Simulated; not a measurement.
# CH on MoS2 (001)

This session takes MoS2 and sets out to compare the adsorption sites of CH.

Method: DFT PBE+D3(BJ), scalar-relativistic, plane waves, PAW.

5 further runs of the same task are left out: 5 set aside as unsound or not needed.

### 1 Starting point

It takes space group P-3m1 (No. 164, trigonal). The conventional cell has a = 3.149 Å, b = 3.149 Å, c = 38.268 Å, α = 90.00°, β = 90.00°, γ = 120.00°. Around S (site symmetry 3m) lie 3 Mo at 2.40 Å. Around Mo (site symmetry 3m) lie 6 S at 2.40 Å.

Structure file:

```
CELL_PARAMETERS angstrom
3.14935 0.00000 0.00000
-1.57468 2.72742 0.00000
0.00000 0.00000 38.26786
ATOMIC_POSITIONS crystal
S 0.33333 0.66667 0.22212
Mo 0.66667 0.33333 0.26304
S 0.33333 0.66667 0.30396
S 0.66667 0.33333 0.38009
Mo 0.33333 0.66667 0.42101
S 0.66667 0.33333 0.46193
S 0.33333 0.66667 0.53805
Mo 0.66667 0.33333 0.57897
S 0.33333 0.66667 0.61988
S 0.66667 0.33333 0.69618
Mo 0.33333 0.66667 0.73712
S 0.66667 0.33333 0.77809
```

Miller indices refer to the conventional cell of the relaxed bulk, P6_3/mmc (No. 194): a = 3.149 Å, b = 3.149 Å, c = 12.091 Å, α = 90.00°, β = 90.00°, γ = 120.00°.

This (001) slab, 21.3 Å thick as cut, with 17 Å of vacuum; its outer planes are S (top) and S (bottom), was relaxed beforehand with its lower half held: -27055.8964 eV, gap on the mesh 1.00 eV, ionisation potential 5.25 eV, electron affinity 4.26 eV.

### 2 Start: CH, top (S)

With the adsorbate the run is spin-polarised.

Input file input.yaml:

```yaml
crystal:
  lattice:
    - [3.1493511265, 0.0, 0.0]
    - [-1.5746755632, 2.7274180809, 0.0]
    - [0.0, 0.0, 41.367864099]
  atoms:
    - { symbol: S, position: [0.3333333333, 0.6666666667, 0.2054735043] }
    - { symbol: Mo, position: [0.6666666667, 0.3333333333, 0.2433257524] }
    - { symbol: S, position: [0.3333333333, 0.6666666667, 0.2811780006] }
    - { symbol: S, position: [0.6666666667, 0.3333333333, 0.3516105374] }
    - { symbol: Mo, position: [0.3333333333, 0.6666666667, 0.3894627856] }
    - { symbol: S, position: [0.6666666667, 0.3333333333, 0.4273150338] }
    - { symbol: S, position: [0.3333333333, 0.6666666667, 0.4977281683] }
    - { symbol: Mo, position: [0.6666666667, 0.3333333333, 0.5355794773] }
    - { symbol: S, position: [0.3333333333, 0.6666666667, 0.5734316655] }
    - { symbol: S, position: [0.6666666667, 0.3333333333, 0.6440062188] }
    - { symbol: Mo, position: [0.3333333333, 0.6666666667, 0.6818800466] }
    - { symbol: S, position: [0.6666666667, 0.3333333333, 0.7197858006] }
    - { symbol: C, position: [0.6666666667, 0.3333333333, 0.7637813038], spin: 1.0 }
    - { symbol: H, position: [0.6666666667, 0.3333333333, 0.7903719926] }
basis:
  ecutwfc: 420
kpoints:
  mp_grid: { grid: [9, 9, 1] }
hamiltonian:
  xc: pbe
  dispersion: d3bj
scf:
  occupations: { method: gaussian, width: 0.05 }
output:
  forces: true
  eigenvalues: true
  populations: true
magnetization:
  spin_polarized: true
relax:
  adjacent_minimum: "off"
  f_tol: 0.03
  max_steps: 70
  constraints: [{ sites: [0, 1, 2, 3, 4, 5] }]
efield:
  axis: 3
  dipole_correction: true
  ramp_width: 0.04
```

The run is started by

```
$ dft run input.yaml --threads 2 --pin off --max-ram 5120MiB --backend cpu --events-out ev --progress --plain --runs-dir out
```

Output:

```text
Warning: RAYON_NUM_THREADS=2 ignored (pool sized by the plan → 2); use --threads N
Engine: dft, x86_64-unknown-linux-gnu
Pseudopotentials: kind: paw
Pseudopotential: S, paw, valence charge 6, recommended cutoff 420 eV (normal), S.paw
Pseudopotential: Mo, paw, valence charge 14, recommended cutoff 420 eV (normal), Mo.paw
Pseudopotential: C, paw, valence charge 4, recommended cutoff 420 eV (normal), C.paw
Pseudopotential: H, paw, valence charge 1, recommended cutoff 420 eV (normal), H.paw
Functional definition: PBE
  parameter kappa = 0.804
  parameter beta = 0.06672455060314922
  exchange = pbe_x(kappa = kappa, mu = beta*pi^2/3)
  correlation = pbe_c(beta = beta)
Crystal: 14 atoms, lattice volume = 355.333 Å³
Basis set: ecut = 420 eV, 6895 PW (Γ), exchange–correlation on 48×48×576 points (8 copies of the dense FFT grid, shifted against one another)
Bands: 69, of which v1, the nominal top of the filled ones, is band 55 counted from 1 (54 counted from 0)
Symmetry: 6 space group operations
k-points: 12 of 81 (time reversal used)
Non-local potential: S, projectors of the file, l = 0: 2, l = 1: 2, l = 2: 2
Non-local potential: Mo, projectors of the file, l = 0: 3, l = 1: 2, l = 2: 2, l = 3: 1
Non-local potential: C, projectors of the file, l = 0: 2, l = 1: 2, l = 2: 1
Non-local potential: H, projectors of the file, l = 0: 2, l = 1: 1
PAW form: soft (Blöchl's): semilocal exchange-correlation on the pseudo side does not see the compensation charge
PAW one-centre angular grid: S, 110 points (default); XC on 64 Gauss nodes
PAW one-centre angular grid: Mo, 590 points (default); XC on 64 Gauss nodes
PAW one-centre angular grid: C, 110 points (default); XC on 64 Gauss nodes
PAW one-centre angular grid: H, 110 points (default); XC on 64 Gauss nodes
Starting moments: Σ|m| = 1 μB on 1 of 14 sites
Initial wavefunctions: pseudopotential atomic-orbital guess
Functional: x = pbe(κ = 0.804, μ = 0.2195149727645171), c = pbe(β = 0.06672455060314922)
SCF iter   1: F=—  HF=-27319.995139 eV  |F-HF|=—  |Δ(HF+E_count)|=         —  Δρ=3.55e-2 (↑3.35e-2 ↓3.55e-2)  dr2=2.48e1  dr2_m=4.42e-2  M=0.861 μB ∫|m|=0.866 μB  β_m=1.00  ethr=3.10e-3  p=-0.000 e·Å  D=-1.47e-7 V/Å  ΔV_dip=0.00 eV  dr2_dipole=2.27e-1  V_vac-E_F(+/−)=4.80/4.80 eV  ⟨swp⟩=7.7  Hψ=7707  notcnv=0  defer=2
Mixer restart at iter 1: flushing history
efield: sawtooth ramp at fractional position 0.9779 (placed from the atoms, in the widest stretch of the axis that holds none; the zero of the levels goes with the place), width 0.0400; the density the first Hamiltonian is built on has a dipole p = -0.000 e·Å; the dipole correction subtracts the counter field D = -1.47e-7 V/Å, which shifts the + side's vacuum level by +0.00 eV against the − side's; the planar-averaged density in the ramp window peaks in size at 9.4e-7 e/Å³
preconditioner: auto → Resta (q_TF=auto, 2.241 Å⁻¹)  ε∞=4.8  [insulator: Δε(μ)=0.072 eV  Ē_g=8.825 eV  σ=0.050 eV  W_gap=0.61  n_scr=28 (ndim 8)  ℏωp=17.3 eV  f_vac=0.355  D(μ)=2.89/eV (n_scr^D=14)  ε∞_Penn≈4.8  vacuum switching on, ρ_ref=5.6e-3 e/Å³]
spin=Collinear: Resta preconditioning applied to the charge; magnetization (m = ρ↑ − ρ↓) channel mixes plain (no charge-response kernel on spin).
SCF iter   2: F=—  HF=-27316.939687 eV  |F-HF|=—  |Δ(HF+E_count)|=    3.06e0  Δρ=1.61e-2 (↑1.54e-2 ↓1.61e-2)  dr2=3.73e0  dr2_m=3.95e-3  M=0.860 μB ∫|m|=0.875 μB  β_m=0.37  ethr=3.10e-3  p=0.071 e·Å  D=3.63e-2 V/Å  ΔV_dip=-1.50 eV  dr2_dipole=1.88e-3  V_vac-E_F(+/−)=4.45/5.95 eV  ⟨swp⟩=3.0  Hψ=3364  notcnv=0  defer=193
preconditioner: auto → LDOS  [metal: Δε(μ)=0.005 eV  Ē_g=8.266 eV  σ=0.050 eV  W_gap=0.06  n_scr=28 (ndim 8)  ℏωp=17.3 eV  f_vac=0.355  D(μ)=6.52/eV (n_scr^D=22)]
spin=Collinear: LDOS preconditioning applied to the charge; magnetization (m = ρ↑ − ρ↓) channel mixes plain (no charge-response kernel on spin).
density mixer auto → msr1: a metal under ldos (density of states about μ 0.46 of a free-electron gas's, 28 screened modes)
SCF iter   3: F=—  HF=-27317.480520 eV  |F-HF|=—  |Δ(HF+E_count)|=   5.41e-1  Δρ=8.92e-3 (↑8.92e-3 ↓8.80e-3)  dr2=1.88e0  dr2_m=1.99e-3  M=0.808 μB ∫|m|=0.847 μB  β_m=0.37  ethr=3.10e-3  p=0.040 e·Å  D=2.01e-2 V/Å  ΔV_dip=-0.83 eV  dr2_dipole=1.15e-3  V_vac-E_F(+/−)=3.75/4.58 eV  ⟨swp⟩=2.5  Hψ=2768  notcnv=0  defer=191
SCF iter   4: F=—  HF=-27317.856042 eV  |F-HF|=—  |Δ(HF+E_count)|=   3.76e-1  Δρ=6.74e-3 (↑6.74e-3 ↓5.87e-3)  dr2=1.44e1  dr2_m=6.22e-3  M=1.027 μB ∫|m|=1.041 μB  β_m=0.28  ethr=1.72e-3  p=0.176 e·Å  D=8.98e-2 V/Å  ΔV_dip=-3.72 eV  dr2_dipole=1.50e1  V_vac-E_F(+/−)=3.08/6.79 eV  ⟨swp⟩=3.2  Hψ=2724  notcnv=0  defer=187  recentre
SCF iter   5: F=—  HF=-27317.568696 eV  |F-HF|=—  |Δ(HF+E_count)|=   2.87e-1  Δρ=5.29e-3 (↑5.29e-3 ↓5.06e-3)  dr2=4.26e-1  dr2_m=1.82e-3  M=0.821 μB ∫|m|=0.862 μB  β_m=0.35  ethr=1.72e-3  p=0.074 e·Å  D=3.74e-2 V/Å  ΔV_dip=-1.55 eV  dr2_dipole=1.97e-2  V_vac-E_F(+/−)=3.35/4.90 eV  ⟨swp⟩=2.2  Hψ=2125  notcnv=0  defer=173
SCF iter   6: F=—  HF=-27317.730338 eV  |F-HF|=—  |Δ(HF+E_count)|=   1.62e-1  Δρ=3.99e-3 (↑3.98e-3 ↓3.99e-3)  dr2=1.20e0  dr2_m=1.43e-3  M=0.839 μB ∫|m|=0.883 μB  β_m=0.26  ethr=3.91e-4  p=0.139 e·Å  D=7.08e-2 V/Å  ΔV_dip=-2.93 eV  dr2_dipole=8.63e-2  V_vac-E_F(+/−)=3.08/6.01 eV  ⟨swp⟩=3.6  Hψ=2969  notcnv=0  defer=173  recentre
SCF iter   7: F=—  HF=-27317.647304 eV  |F-HF|=—  |Δ(HF+E_count)|=         —  Δρ=2.87e-3 (↑2.76e-3 ↓2.87e-3)  dr2=2.61e-1  dr2_m=1.78e-3  M=0.847 μB ∫|m|=0.895 μB  β_m=0.26  ethr=3.91e-4  p=0.087 e·Å  D=4.44e-2 V/Å  ΔV_dip=-1.83 eV  dr2_dipole=4.86e-4  V_vac-E_F(+/−)=3.02/4.85 eV  ⟨swp⟩=3.7  Hψ=2637  notcnv=0  defer=185
SCF iter   8: F=—  HF=-27317.633096 eV  |F-HF|=—  |Δ(HF+E_count)|=   1.42e-2  Δρ=1.89e-3 (↑1.60e-3 ↓1.89e-3)  dr2=8.07e-2  dr2_m=1.48e-3  M=0.855 μB ∫|m|=0.908 μB  β_m=0.29  ethr=2.40e-4  p=0.109 e·Å  D=5.54e-2 V/Å  ΔV_dip=-2.29 eV  dr2_dipole=2.00e-2  V_vac-E_F(+/−)=2.90/5.19 eV  ⟨swp⟩=2.8  Hψ=2133  notcnv=0  defer=186
SCF iter   9: F=—  HF=-27317.637541 eV  |F-HF|=—  |Δ(HF+E_count)|=   4.44e-3  Δρ=1.52e-3 (↑1.28e-3 ↓1.52e-3)  dr2=1.51e-1  dr2_m=1.38e-3  M=0.863 μB ∫|m|=0.918 μB  β_m=0.22  ethr=7.40e-5  p=0.105 e·Å  D=5.33e-2 V/Å  ΔV_dip=-2.21 eV  dr2_dipole=1.13e-2  V_vac-E_F(+/−)=2.88/5.08 eV  ⟨swp⟩=2.5  Hψ=2339  notcnv=0  defer=184
SCF iter  10: F=—  HF=-27317.628892 eV  |F-HF|=—  |Δ(HF+E_count)|=   8.65e-3  Δρ=9.01e-4 (↑8.47e-4 ↓9.01e-4)  dr2=2.75e-2  dr2_m=1.70e-3  M=0.890 μB ∫|m|=0.948 μB  β_m=0.20  ethr=7.40e-5  p=0.113 e·Å  D=5.75e-2 V/Å  ΔV_dip=-2.38 eV  dr2_dipole=1.74e-2  V_vac-E_F(+/−)=2.84/5.22 eV  ⟨swp⟩=2.0  Hψ=2314  notcnv=0  defer=192
SCF iter  11: F=—  HF=-27317.631137 eV  |F-HF|=—  |Δ(HF+E_count)|=   2.25e-3  Δρ=1.24e-3 (↑1.24e-3 ↓8.88e-4)  dr2=1.81e-2  dr2_m=3.12e-3  M=0.939 μB ∫|m|=0.997 μB  β_m=0.21  ethr=2.53e-5  p=0.115 e·Å  D=5.85e-2 V/Å  ΔV_dip=-2.42 eV  dr2_dipole=1.82e-2  V_vac-E_F(+/−)=2.82/5.24 eV  ⟨swp⟩=2.0  Hψ=2189  notcnv=0  defer=193
SCF iter  12: F=—  HF=-27317.632423 eV  |F-HF|=—  |Δ(HF+E_count)|=   1.29e-3  Δρ=1.19e-3 (↑1.19e-3 ↓7.83e-4)  dr2=1.30e-2  dr2_m=2.80e-3  M=0.963 μB ∫|m|=1.020 μB  β_m=0.10  ethr=1.66e-5  p=0.115 e·Å  D=5.84e-2 V/Å  ΔV_dip=-2.42 eV  dr2_dipole=1.51e-2  V_vac-E_F(+/−)=2.82/5.23 eV  ⟨swp⟩=1.2  Hψ=1685  notcnv=0  defer=193
SCF iter  13: F=—  HF=-27317.631378 eV  |F-HF|=—  |Δ(HF+E_count)|=   1.04e-3  Δρ=9.95e-4 (↑9.95e-4 ↓6.90e-4)  dr2=5.07e-3  dr2_m=2.10e-3  M=0.988 μB ∫|m|=1.044 μB  β_m=0.25  ethr=1.20e-5  p=0.104 e·Å  D=5.30e-2 V/Å  ΔV_dip=-2.19 eV  dr2_dipole=3.11e-3  V_vac-E_F(+/−)=2.82/5.01 eV  ⟨swp⟩=2.1  Hψ=2161  notcnv=0  defer=194
SCF iter  14: F=—  HF=-27317.631076 eV  |F-HF|=—  |Δ(HF+E_count)|=   3.02e-4  Δρ=5.91e-4 (↑5.91e-4 ↓4.97e-4)  dr2=3.49e-3  dr2_m=8.06e-4  M=1.051 μB ∫|m|=1.103 μB  β_m=0.26  ethr=4.65e-6  p=0.095 e·Å  D=4.83e-2 V/Å  ΔV_dip=-2.00 eV  dr2_dipole=2.80e-4  V_vac-E_F(+/−)=2.81/4.81 eV  ⟨swp⟩=2.3  Hψ=2871  notcnv=0  defer=169
SCF iter  15: F=—  HF=-27317.630999 eV  |F-HF|=—  |Δ(HF+E_count)|=   7.67e-5  Δρ=3.97e-4 (↑3.97e-4 ↓3.78e-4)  dr2=1.50e-3  dr2_m=4.19e-4  M=1.068 μB ∫|m|=1.120 μB  β_m=0.28  ethr=3.20e-6  p=0.090 e·Å  D=4.56e-2 V/Å  ΔV_dip=-1.89 eV  dr2_dipole=5.42e-6  V_vac-E_F(+/−)=2.82/4.71 eV  ⟨swp⟩=2.5  Hψ=2352  notcnv=0  defer=164
SCF iter  16: F=—  HF=-27317.631248 eV  |F-HF|=—  |Δ(HF+E_count)|=   2.49e-4  Δρ=3.12e-4 (↑2.85e-4 ↓3.12e-4)  dr2=8.19e-4  dr2_m=2.46e-4  M=1.078 μB ∫|m|=1.130 μB  β_m=0.26  ethr=1.38e-6  p=0.086 e·Å  D=4.40e-2 V/Å  ΔV_dip=-1.82 eV  dr2_dipole=2.63e-4  V_vac-E_F(+/−)=2.83/4.65 eV  ⟨swp⟩=2.0  Hψ=2305  notcnv=0  defer=167
SCF iter  17: F=—  HF=-27317.631390 eV  |F-HF|=—  |Δ(HF+E_count)|=   1.42e-4  Δρ=1.50e-4 (↑1.38e-4 ↓1.50e-4)  dr2=8.30e-4  dr2_m=4.74e-5  M=1.091 μB ∫|m|=1.144 μB  β_m=0.26  ethr=7.52e-7  p=0.088 e·Å  D=4.48e-2 V/Å  ΔV_dip=-1.85 eV  dr2_dipole=1.04e-5  V_vac-E_F(+/−)=2.84/4.69 eV  ⟨swp⟩=2.1  Hψ=2511  notcnv=0  defer=169
SCF iter  18: F=—  HF=-27317.631386 eV  |F-HF|=—  |Δ(HF+E_count)|=   3.37e-6  Δρ=1.29e-4 (↑1.25e-4 ↓1.29e-4)  dr2=2.87e-4  dr2_m=4.07e-5  M=1.092 μB ∫|m|=1.145 μB  β_m=0.29  ethr=7.52e-7  p=0.087 e·Å  D=4.42e-2 V/Å  ΔV_dip=-1.83 eV  dr2_dipole=6.71e-5  V_vac-E_F(+/−)=2.84/4.67 eV  ⟨swp⟩=2.0  Hψ=1845  notcnv=0  defer=168
SCF iter  19: F=—  HF=-27317.631405 eV  |F-HF|=—  |Δ(HF+E_count)|=   1.86e-5  Δρ=8.27e-5 (↑8.27e-5 ↓7.26e-5)  dr2=4.50e-4  dr2_m=8.62e-6  M=1.095 μB ∫|m|=1.149 μB  β_m=0.22  ethr=2.63e-7  p=0.088 e·Å  D=4.47e-2 V/Å  ΔV_dip=-1.85 eV  dr2_dipole=7.66e-6  V_vac-E_F(+/−)=2.85/4.70 eV  ⟨swp⟩=2.2  Hψ=2434  notcnv=0  defer=168
SCF iter  20: F=—  HF=-27317.631371 eV  |F-HF|=—  |Δ(HF+E_count)|=   3.34e-5  Δρ=4.44e-5 (↑4.44e-5 ↓3.75e-5)  dr2=9.17e-5  dr2_m=7.10e-7  M=1.098 μB ∫|m|=1.152 μB  β_m=0.22  ethr=2.63e-7  p=0.088 e·Å  D=4.47e-2 V/Å  ΔV_dip=-1.85 eV  dr2_dipole=6.01e-6  V_vac-E_F(+/−)=2.85/4.70 eV  ⟨swp⟩=2.0  Hψ=2137  notcnv=0  defer=168
SCF iter  21: F=—  HF=-27317.631365 eV  |F-HF|=—  |Δ(HF+E_count)|=   6.51e-6  Δρ=3.81e-5 (↑3.81e-5 ↓3.10e-5)  dr2=2.61e-5  dr2_m=4.75e-7  M=1.097 μB ∫|m|=1.151 μB  β_m=0.29  ethr=8.42e-8  p=0.088 e·Å  D=4.49e-2 V/Å  ΔV_dip=-1.86 eV  dr2_dipole=1.70e-7  V_vac-E_F(+/−)=2.85/4.71 eV  ⟨swp⟩=1.8  Hψ=1832  notcnv=0  defer=167
SCF iter  22: F=-27317.631359 eV  HF=-27317.631367 eV  |F-HF|=8.60e-6  |Δ(HF+E_count)|=   2.43e-6  Δρ=2.18e-5 (↑2.06e-5 ↓2.18e-5)  dr2=1.26e-5  dr2_m=2.17e-7  M=1.098 μB ∫|m|=1.152 μB  ethr=2.06e-8  p=0.088 e·Å  D=4.49e-2 V/Å  ΔV_dip=-1.86 eV  dr2_dipole=2.33e-7  V_vac-E_F(+/−)=2.85/4.71 eV  ⟨swp⟩=12.7  Hψ=7832  notcnv=0
SCF 1 converged in 22 iterations: F = -27317.631359 eV  dr2 = 1.26e-5
relax step   1: F+E_penalty+E_count = -27317.63135875 eV  Δ(F+E_penalty+E_count) = +0.000e0 eV  max|allowed force component| = 5.244e0 eV/Å  Δτ_max = 0.0000 Å  (22 SCF iters, dr2 threshold 2.25e-5 eV, accepted)
[... 23 lines left out ...]
relax step   2: F+E_penalty+E_count = -27318.23014650 eV  Δ(F+E_penalty+E_count) = -5.988e-1 eV  max|allowed force component| = 4.312e0 eV/Å  Δτ_max = 0.0842 Å  (12 SCF iters, dr2 threshold 1.00e-4 eV, accepted)
[... 84 lines left out ...]
relax step   4: F+E_penalty+E_count = -27318.54600483 eV  Δ(F+E_penalty+E_count) = -3.159e-1 eV  max|allowed force component| = 1.833e0 eV/Å  Δτ_max = 0.0816 Å  (33 SCF iters, accepted)
[... 46 lines left out ...]
relax step   6: F+E_penalty+E_count = -27318.61205351 eV  Δ(F+E_penalty+E_count) = -1.797e-2 eV  max|allowed force component| = 1.083e-1 eV/Å  Δτ_max = 0.0392 Å  (11 SCF iters, dr2 threshold 7.81e-5 eV, accepted)
[... 54 lines left out ...]
relax step   8: F+E_penalty+E_count = -27318.61310150 eV  Δ(F+E_penalty+E_count) = -3.400e-5 eV  max|allowed force component| = 3.921e-3 eV/Å  Δτ_max = 0.0029 Å  (13 SCF iters, accepted)
SCF converged after 13 iterations
Stability not checked: this state was not tested for a lower state beside it, because the mixer in use, unlike msr1, does not test its closes by its own steps (another_mixer; see scf.mixing.algorithm and scf.lower_state_search)
Magnetization: 0.4323 μB (54.7161 up, 54.2839 down)
Absolute magnetization: 0.4770 μB (∫|ρ↑−ρ↓|, with the PAW one-centre terms)
Spin contamination: 0.0030 ħ² per cell (⟨S²⟩ above its minimum at these occupations)
Per-site moments (μB) at R_I (Å): [(-2.74415886046047e-8, 0.9898346328043922), (1.174838680742831e-7, 0.9898346328043922), (7.780910645582004e-9, 0.9898346339179247), (4.021317918603852e-8, 0.989834633917925), (-2.800728548811673e-6, 0.989834633917925), (-5.983974351678628e-6, 0.989834633917925), (7.121695798911702e-5, 0.9898828448310264), (0.00022810284379011308, 0.9898828448310264), (-0.000209227255629057, 0.9899548151488408), (0.006236989281588524, 0.9829638851665295), (0.11966136666580392, 0.9829638851665295), (-0.0031212661099457996, 0.6355806388985243), (0.052551261433746534, 0.4404676447789118), (-0.002411399617140693, 0.4404676447789118)]
Free energy (F): -27318.613101 eV
Harris-Foulkes:  -27318.613101 eV  (|F-HF|=6.91e-11)
Internal energy: -27318.610610 eV  (E = F + TS)
E sigma→0 (E₀):  -27318.611856 eV
Entropy (-TS):   -0.002492 eV (-0.178 meV/atom)
Fermi energy:    5.437897 eV
Dipole field:    D = 0.056260 V/Å  (p = 0.110478 e·Å, saw-weighted, corrected)
Work function:   Φ+ = 2.8402 eV   Φ− = 5.1675 eV
Levels:          The Fermi level and band energies are counted from a zero that moves with the ramp; work functions are not
--- Per-component energies (eV) ---
  E_band       = -1220.202100
  E_kinetic    = 2734.199060
  E_local      = -143412.487275  (includes V_loc(G=0)·N_el)
  E_nonlocal   = 826.360890
  E_hartree    = 70470.023196
  E_xc         = -1571.494669
  E_vxc        = -1691.885433  (∫ρ·V_xc dr)
  E_paw        = -17706.797829  (= ΣΔE_a)
  E_vpaw       = -621.831663  (= ΣTr[D̂ρ^β])
  E_aug_tail   = -0.001109  (compensation charges beyond the density's cutoff)
  E_efield     = 0.003108  (sawtooth field / dipole correction)
  E_vefield    = 5.396968  (∫n·V_field dr)
  E_ewald      = 61346.760378
  E_disp       = -5.176359  (pairwise vdW)
  E_smearing   = -0.002492  (= −TS)
  E_closure    = -0.000000  (closes the sum)
  Σ components = -27318.613101   (vs F -27318.613101, Δ=0.00e0)
--- Forces (eV/Å), atoms counted from 1 ---
  atom   1  S      0.00000000    -0.00000000    -0.04497737
  atom   2  Mo     0.00000000     0.00000000     0.02416938
  atom   3  S      0.00000000    -0.00000000     0.01666947
  atom   4  S     -0.00000000     0.00000000     0.00165361
  atom   5  Mo    -0.00000000    -0.00000000     0.00179988
  atom   6  S     -0.00000000     0.00000000     0.00254163
  atom   7  S      0.00000000    -0.00000000    -0.00068229
  atom   8  Mo     0.00000000     0.00000000     0.00045769
  atom   9  S      0.00000000    -0.00000000    -0.00032084
  atom  10  S     -0.00000000     0.00000000     0.00098206
  atom  11  Mo    -0.00000000     0.00000000    -0.00184452
  atom  12  S     -0.00000000     0.00000000     0.00130768
  atom  13  C     -0.00000000     0.00000000    -0.00392143
  atom  14  H     -0.00000000     0.00000000     0.00216691
  max |Σ_I F_I| component: 1.86e-6 eV/Å
--- Band table (eV; the first three rows and the last of 24) ---
[... 4 lines left out ...]
--- Relaxed structure (8 steps of the walk, 7 accepted, 0 SCFs on fresh bases) ---
  F+E_penalty+E_count = -27318.61310150 eV   max|allowed force component| = 3.921e-3 eV/Å
  atoms:
    - { symbol: S, position: [0.3333333333333331, 0.6666666666666667, 0.20547350429999997] }
    - { symbol: Mo, position: [0.6666666666666665, 0.3333333333333333, 0.2433257524] }
    - { symbol: S, position: [0.3333333333333331, 0.6666666666666667, 0.2811780006] }
    - { symbol: S, position: [0.6666666666666665, 0.3333333333333333, 0.3516105374] }
    - { symbol: Mo, position: [0.3333333333333331, 0.6666666666666667, 0.38946278559999997] }
    - { symbol: S, position: [0.6666666666666665, 0.3333333333333333, 0.42731503379999997] }
    - { symbol: S, position: [0.3333333333333331, 0.6666666666666667, 0.49787531447063915] }
    - { symbol: Mo, position: [0.6666666666666665, 0.3333333333333333, 0.5357318920731233] }
    - { symbol: S, position: [0.3333333333333331, 0.6666666666666667, 0.5735949321745805] }
    - { symbol: S, position: [0.6666666666666665, 0.3333333333333333, 0.6446950994600268] }
    - { symbol: Mo, position: [0.3333333333333331, 0.6666666666666667, 0.6819273897819641] }
    - { symbol: S, position: [0.6666666666666665, 0.3333333333333333, 0.7225974522514341] }
    - { symbol: C, position: [0.6666666666666665, 0.3333333333333333, 0.7598437926754289] }
    - { symbol: H, position: [0.6666666666666665, 0.3333333333333333, 0.7856561079649919] }
--- Löwdin populations: 14 sites ---
  site symbol       q [e]    m [muB]
     0      S      6.0552    -0.0000
     1     Mo     13.6863     0.0000
     2      S      6.0558     0.0000
     3      S      6.0539     0.0000
     4     Mo     13.6912    -0.0000
     5      S      6.0542    -0.0000
     6      S      6.0542     0.0001
     7     Mo     13.6913     0.0003
     8      S      6.0565    -0.0003
     9      S      6.0239     0.0171
    10     Mo     13.8582     0.1643
    11      S      5.4306    -0.0269
    12      C      4.5589     0.2699
    13      H      0.7597    -0.0080
  spilling = 0.008901 (of n_electrons = 109.000000)
```

It took 7.5 min on 2 threads of AMD EPYC 7R43 (Zen 3), shared host; peak memory 1.1 GiB.

Step by step:

| step | E - E(step 1) (eV/cell) | largest force component (eV/Å) |
| --- | --- | --- |
| 1 | 0.0000 | 5.2443 |
| 2 | -0.5988 | 4.3117 |
| 3 | 0.4652 | 17.4695 |
| 4 | -0.9146 | 1.8325 |
| 5 | -0.9627 | 0.7155 |
| 6 | -0.9807 | 0.1083 |
| 7 | -0.9817 | 0.0347 |
| 8 | -0.9817 | 0.0039 |

Step 1 is the start. Step 3 was tried and not accepted.

A dipole layer in the vacuum cancels the field that periodic copies would set up if the slab's two faces differ.

Atoms 1, 2, 3, 4, 5, 6 (counted from 1; the input counts from 0) are held at their places.

Read from this run: work function 2.84 eV (top face), 5.17 eV (bottom face); dipole along +c 0.110 e·Å per cell.

Site by site:

```tsv
atom	moment in the atom's sphere (μB)	Löwdin electrons
S1	0.00	6.06
Mo2	0.00	13.69
S3	0.00	6.06
S4	0.00	6.05
Mo5	0.00	13.69
S6	0.00	6.05
S7	0.00	6.05
Mo8	0.00	13.69
S9	0.00	6.06
S10	0.01	6.02
Mo11	0.12	13.86
S12	0.00	5.43
C13	0.05	4.56
H14	0.00	0.76
```

The Löwdin counts miss 0.97 of the 109 electrons, which the atomic orbitals do not span, so they are no charges.

(Part 1 of 2 ends here.)
